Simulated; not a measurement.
# BH7OSSi2: reading failed and doubtful runs

Aim: try 3 inputs for BH7OSSi2 as typed, read how each ends, and find what has to change.

The runs use an electronic-structure code, Gaussian basis; the settings change from run to run.

**1. The relaxed structure**

The geometry comes from an earlier relaxation with PBE0-D4 in a triple-zeta def2 set; it is a stationary point, not always the lowest conformer.

SMILES `[SiH3]O[SiH2]BS`, 12 atoms, charge 0, spin multiplicity 1.

Atoms are counted from 1 here; the program's logs count them from 0.

Bond lengths: Si1–O2 1.637 Å, Si1–H6 1.487 Å, Si1–H7 1.483 Å, Si1–H8 1.487 Å, O2–Si3 1.651 Å, Si3–B4 1.999 Å, Si3–H9 1.492 Å, Si3–H10 1.492 Å, B4–S5 1.760 Å, B4–H11 1.194 Å, S5–H12 1.348 Å. Angles: O2–Si1–H6 110.4°, O2–Si1–H7 107.8°, O2–Si1–H8 110.4°, H6–Si1–H7 109.6°, H6–Si1–H8 109.0°, H7–Si1–H8 109.6°, Si1–O2–Si3 142.0°, O2–Si3–B4 108.2°, O2–Si3–H9 109.1°, O2–Si3–H10 109.1°, B4–Si3–H9 111.6°, B4–Si3–H10 111.6°, H9–Si3–H10 107.3°, Si3–B4–S5 120.4°, Si3–B4–H11 124.4°, S5–B4–H11 115.2°, B4–S5–H12 98.7°.

**2. Try 1**

The input, in.yaml:

```yaml
crystal:
  periodic: [true, true, true]
  atoms:
    - {symbol: Si, position_ang: [-1.211132, 0.618056, 1.715400]}
    - {symbol: O, position_ang: [-0.303246, 0.103458, 0.439528]}
    - {symbol: Si, position_ang: [1.068740, 0.282286, -0.293980]}
    - {symbol: B, position_ang: [1.088533, -0.873484, -1.891694]}
    - {symbol: S, position_ang: [-0.360539, -1.829147, -2.345253]}
    - {symbol: H, position_ang: [-1.403879, 2.178145, 1.669261]}
    - {symbol: H, position_ang: [-2.570237, 0.007443, 1.761925]}
    - {symbol: H, position_ang: [-0.544794, 0.338881, 2.976210]}
    - {symbol: H, position_ang: [2.179110, -0.063441, 0.634818]}
    - {symbol: H, position_ang: [1.299858, 1.678776, -0.637954]}
    - {symbol: H, position_ang: [2.027532, -1.005644, -2.638083]}
    - {symbol: H, position_ang: [-1.173758, -1.455023, -1.310501]}
basis:
  gaussian: {orbitals: "6-31++G**"}
hamiltonian: {xc: {name: wPBEh}}
output: {forces: true}
```

Command:

```sh
$ dft run in.yaml --threads 4 --pin off --events-out ev --progress --plain --max-ram 10444MiB
```

Output:

```text
Error: YAML parse error: error: line 2 column 3: crystal: missing field `lattice` (a structure is typed as `lattice` and `atoms`, a molecule's as `atoms` in Å alone, or read from a run's directory, `checkpoint`)
 --> <input>:2:3
  |
1 | crystal:
2 |   periodic: [true, true, true]
  |   ^ crystal: missing field `lattice` (a structure is typed as `lattice` and `atoms`, a molecule's as `atoms` in Å alone, or read from a run's directory, `checkpoint`)
3 |   atoms:
4 |     - {symbol: Si, position_ang: [-1.211132, 0.618056, 1.715400]}
  |
```

Wall time 0.05 s (4 threads of Arm Neoverse V1, shared host).

**Diagnosis.** The program refused the input. The molecule is marked periodic without a cell. Its coordinates are also moved off the relaxed structure. Fix: set periodic to false, or give a lattice.

**3. Try 2**

The input, in.yaml:

```yaml
crystal:
  periodic: [false, false, false]
  atoms:
    - {symbol: Si, position_ang: [-1.232624, 0.661499, 1.737748]}
    - {symbol: O, position_ang: [-0.384547, 0.140005, 0.438451]}
    - {symbol: Si, position_ang: [1.137565, -0.885312, -1.871020]}
    - {symbol: B, position_ang: [1.087565, -0.885312, -1.921020]}
    - {symbol: S, position_ang: [-0.334609, -1.834272, -2.336942]}
    - {symbol: H, position_ang: [-1.404678, 2.137156, 1.685801]}
    - {symbol: H, position_ang: [-2.562003, 0.003921, 1.705685]}
    - {symbol: H, position_ang: [-0.527233, 0.300375, 2.995543]}
    - {symbol: H, position_ang: [2.154285, -0.112258, 0.664026]}
    - {symbol: H, position_ang: [1.315906, 1.714180, -0.653223]}
    - {symbol: H, position_ang: [2.012758, -1.001006, -2.666962]}
    - {symbol: H, position_ang: [-1.133418, -1.462717, -1.316284]}
basis:
  gaussian: {orbitals: cc-pVDZ, fitting: {mean_field: cc-pVTZ-jkfit}}
total_charge: 1
magnetization: {spin_polarized: true, initial_magnetization: 1}
hamiltonian: {xc: {name: RPBE}, dispersion: d3bjatm}
scf: {lower_state_search: off}
output: {forces: true}
```

Launched as before.

Output, shortened:

```text
Functional definition: RPBE
  name "RPBE"
  cite "Hammer, Hansen & Nørskov, Phys. Rev. B 59, 7413 (1999) doi:10.1103/PhysRevB.59.7413"
  cite "Perdew, Burke & Ernzerhof, Phys. Rev. Lett. 77, 3865 (1996) doi:10.1103/PhysRevLett.77.3865"
[...]
731 factors; integrals over basis functions are off by at most 1.1e-1 eV
[...]
mean field -20015.48652964 eV, -735.5555629801 hartree, gradient 2.7e-6 eV, S^2 2.129067; 0 other end points of the search recorded, 0 dependent functions left out
[...]
reference -20015.48657803 eV, -735.5555647585 hartree; 32, 31 occupied and 85, 86 virtual orbitals, 731 factors
Total energy: -20017.46484100 eV, -735.6282645817 hartree
Atom 0 at    -1.232624     0.661499     1.737748 Å, force     0.006624     0.294698     1.924366 eV/Å
Atom 1 at    -0.384547     0.140005     0.438451 Å, force     1.344120    -0.845109    -2.739642 eV/Å
[...]
Atom 4 at    -0.334609    -1.834272    -2.336942 Å, force   -18.332415   -10.366550    -5.740428 eV/Å
Atom 5 at    -1.404678     2.137156     1.685801 Å, force    -0.193208     0.582398    -0.238338 eV/Å
Atom 6 at    -2.562003     0.003921     1.705685 Å, force    -0.665309    -0.269115    -0.248266 eV/Å
Atom 7 at    -0.527233     0.300375     2.995543 Å, force     0.082439    -0.047707     0.344119 eV/Å
Atom 8 at     2.154285    -0.112258     0.664026 Å, force    -0.119711     0.009374    -0.605695 eV/Å
Atom 9 at     1.315906     1.714180    -0.653223 Å, force     0.018558    -0.675850    -0.027288 eV/Å
Atom 10 at     2.012758    -1.001006    -2.666962 Å, force    10.246186     0.247817    -8.563441 eV/Å
Atom 11 at    -1.133418    -1.462717    -1.316284 Å, force    -0.394226     0.132516     0.314220 eV/Å
Dipole moment:     0.689123     0.091986    -0.367333 e Å
Checks for a lower state left out: stability, starts, cluster_reference, orbital_swaps, neighbouring_geometries, increment
```

Run time: 11 s. Hardware: 4 threads of Arm Neoverse V1, shared host.

**Diagnosis.** It ended without an error, which proves nothing about the input. One atom was put on top of another. The shortest distance is 0.07 Å (Si3–B4), against 1.19 Å in the relaxed molecule. It also asks for charge 1 and multiplicity 2, another species or state than the molecule above. Its energy is no property of the relaxed molecule. Fix: restore the atom's position, and set charge and spin to those of the species named.

**4. Try 3**

The input, in.yaml:

```yaml
crystal:
  periodic: [false, false, false]
  atoms:
    - {symbol: Si, position_ang: [-1.232624, 0.661499, 1.737748]}
    - {symbol: O, position_ang: [-0.384547, 0.140005, 0.438451]}
    - {symbol: Si, position_ang: [1.085497, 0.283331, -0.298925]}
    - {symbol: B, position_ang: [1.087565, -0.885312, -1.921020]}
    - {symbol: S, position_ang: [-0.334609, -1.834272, -2.336942]}
    - {symbol: H, position_ang: [-1.404678, 2.137156, 1.685801]}
    - {symbol: H, position_ang: [-2.562003, 0.003921, 1.705685]}
    - {symbol: H, position_ang: [-0.527233, 0.300375, 2.995543]}
    - {symbol: H, position_ang: [2.154285, -0.112258, 0.664026]}
    - {symbol: H, position_ang: [1.315906, 1.714180, -0.653223]}
    - {symbol: H, position_ang: [2.012758, -1.001006, -2.666962]}
    - {symbol: H, position_ang: [-1.133418, -1.462717, -1.316284]}
basis:
  gaussian: {orbitals: 6-31G, final_grid: {core_spheres: 1, valence_spheres: 1, degree: 5}}
magnetization: {spin_polarized: true, initial_magnetization: 0}
hamiltonian: {xc: {name: wB97M-V}}
accuracy: high
```

The command is unchanged.

Output, shortened:

```text
Functional definition: wB97M-V
  name "wB97M-V"
  cite "Mardirossian & Head-Gordon, J. Chem. Phys. 144, 214110 (2016) doi:10.1063/1.4952647"
  cite "Becke, J. Chem. Phys. 107, 8554 (1997) doi:10.1063/1.475007"
  cite "Vydrov & Van Voorhis, J. Chem. Phys. 133, 244103 (2010) doi:10.1063/1.3521275"
  # Of w^i u^j: cxij and so on, Table III.
[...]
  gx(w, u) = 1 - cx + cx01*u + cx10*w
  gss(w, u) = css00 + css04*u^4 + css10*w + css20*w^2 + css43*w^4*u^3
  gos(w, u) = cos00 + cos10*w + (cos20 + cos21*u)*w^2 + (cos60 + cos61*u)*w^6
[...]
      + integral(e_c_pw_mod_opposite_spin*gos(b97_w_opposite, b97_u_opposite)) + vv10(b, c)
1793 factors; integrals over basis functions are off by at most 1.7e-8 eV
494 factors; integrals over basis functions are off by at most 2.2e-9 eV
[...]
mean field -29394.16318905 eV, -1080.2155731181 hartree, gradient 9.3e-8 eV, S^2 0.000000; 0 other end points of the search recorded, 0 dependent functions left out
reference -29394.16322642 eV, -1080.2155744915 hartree; 32, 32 occupied and 39, 39 virtual orbitals, 1793 factors
Total energy: -29394.16322642 eV, -1080.2155744915 hartree
```

It took 57 s on 4 threads of Arm Neoverse V1, shared host.

**Diagnosis.** The run converged, but a converged run isn't a right one. The integration grid is far too coarse. Its energy carries the error of the grid. Fix: drop final_grid and take the default grid.

**5. How the tries ended**

| try | level | ended | cause | time |
| --- | --- | --- | --- | --- |
| 1 | wPBEh/6-31++G** | refused | the molecule is marked periodic without a cell | 0.05 s |
| 2 | RPBE/cc-pVDZ | converged | one atom was put on top of another | 11 s |
| 3 | wB97M-V/6-31G | converged | the integration grid is far too coarse | 57 s |

In words: 1 refused, 2 converged. A refusal costs next to no computing time. The dangerous case is the input that converges on a wrong geometry, charge, spin, basis or grid: often only a look at the input shows it.
